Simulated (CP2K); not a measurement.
Crystal: ScGa3.

```
CELL_PARAMETERS angstrom
4.09500 0.00000 0.00000
0.00000 4.09500 0.00000
0.00000 0.00000 4.09500
ATOMIC_POSITIONS crystal
Ga 0.50000 0.50000 0.00000
Ga 0.00000 0.50000 0.50000
Ga 0.50000 0.00000 0.50000
Sc 0.00000 0.00000 0.00000
```


| Property | Result |
| --- | --- |
| Program | CP2K 2026.2 |
| Task | relaxation of cell and atoms |
| Functional | PBEsol |
| Dispersion | D3(BJ) |
| Potentials or basis | POTENTIAL_UZH Ga GTH-PBE-q13, Sc GTH-PBE-q11; TZVP-MOLOPT-PBE-GTH basis |
| Density cutoff | 6123 eV |
| k mesh | 7 × 7 × 7 |
| Occupations | methfessel-paxton, width 0.1 eV |
| Spin | no spin polarisation |

At the start: pressure -5.3 GPa; volume 17.17 Å³/atom.

Where does the relaxation end?

Over 7 steps the energy falls by 23.7 meV/atom and the volume is 15.91 Å³/atom (-7.3 %); space group Pm-3m (No. 221, to 0.05 Å).

The path:
| step | energy change (eV) | largest force (eV/Å) | volume (Å³) |
| --- | --- | --- | --- |
| 1 | 0.0000 | 0.0000 | 68.67 |
| 2 | -0.0094 | 0.0000 | 68.38 |
| 3 | -0.0832 | 0.0000 | 62.05 |
| 4 | -0.0944 | 0.0000 | 63.96 |
| 5 | -0.0949 | 0.0000 | 63.64 |
| 6 | -0.0949 | 0.0000 | 63.63 |
| 7 | -0.0949 | 0.0000 | 63.63 |

Final structure:
```
Ga Sc
1.0
     3.99219    0.00000    0.00000
     0.00000    3.99219    0.00000
     0.00000    0.00000    3.99219
Ga Sc
3 1
Direct
  0.50000 0.50000 0.00000
  0.00000 0.50000 0.50000
  0.50000 0.00000 0.50000
  0.00000 0.00000 0.00000
```

Caveat: the potentials were made for another functional, which shifts forces and pressure; the basis of atomic orbitals isn't converged, which shifts pressures, moduli and gaps; pairwise dispersion overbinds metals, which lowers pressure and volume.

A run of the PBEsol+D3(BJ) cell relaxation behind this (4 atoms in its input) took 13 min of wall time on one thread of Arm Neoverse V1. Command: `OMP_NUM_THREADS=1 cp2k.psmp -i scga3_vcrelax.inp -o scga3_vcrelax.out`. The host was shared with other jobs.
